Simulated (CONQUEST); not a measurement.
CaPb under changes of volume

One of the cells (29.433 Å³/atom); the others are scaled copies at fixed shape and fractional positions:

```
CELL_PARAMETERS angstrom
3.56664 0.00000 0.00000
0.00000 3.56664 0.00000
0.00000 0.00000 4.62751
ATOMIC_POSITIONS crystal
Pb 0.50000 0.50000 0.50000
Ca 0.00000 0.00000 0.00000
```

The cell comes from a database or a generator and needn't be the stable form of this composition.

```yaml
Program: CONQUEST 1.3
Functional: LDA-VWN
Potentials_or_basis: PseudoDojo NC LDA, DZP, multi-site functions of range 8 bohr, grid of 36 × 36 × 48 points
k_mesh: 4 × 4 × 4
Occupations: fermi-dirac, width 0.05 eV
Spin: no spin polarisation
```

```tsv
volume (Å³/atom)	energy over the lowest point (meV/atom)	pressure (GPa)
27.667	19.57	2.0
28.256	8.63	0.9
28.844	2.26	0.2
29.433	0.00	-0.7
30.022	?	?
30.610	5.75	-1.9
31.199	13.25	-2.6
```

Question: What does the run at 30.022 Å³/atom give?

Answer: Energy over the lowest point 1.38 meV/atom; pressure -1.3 GPa.

Worked out: A Birch-Murnaghan fit of order 3 (a polynomial in V^(-2/3)) to the other rows has its minimum at 29.51 Å³/atom with B0 = V·E''(V) = 49 GPa and B' = 4.6 at fixed shape and positions, which overstates the stiffness. It gives 1.25 meV/atom at 30.022 Å³/atom, against the run's 1.38, and -dE/dV = -0.8 GPa, against -1.3.

Energies are extrapolated to zero smearing.

Caveats: all runs use coarse meshes; multi-site functions contract the basis, which raises the energy a little and makes forces and stress less exact; the basis of atomic orbitals isn't converged, which shifts pressures, moduli and gaps.

Cost: 7 timed runs behind this (LDA-VWN equation of state) needed 23 to 29 s of wall time each (median 26 s), on one thread of Intel Xeon 6975P-C (Granite Rapids). Launch command: `Conquest`. The hosts were shared, so the times are rough.
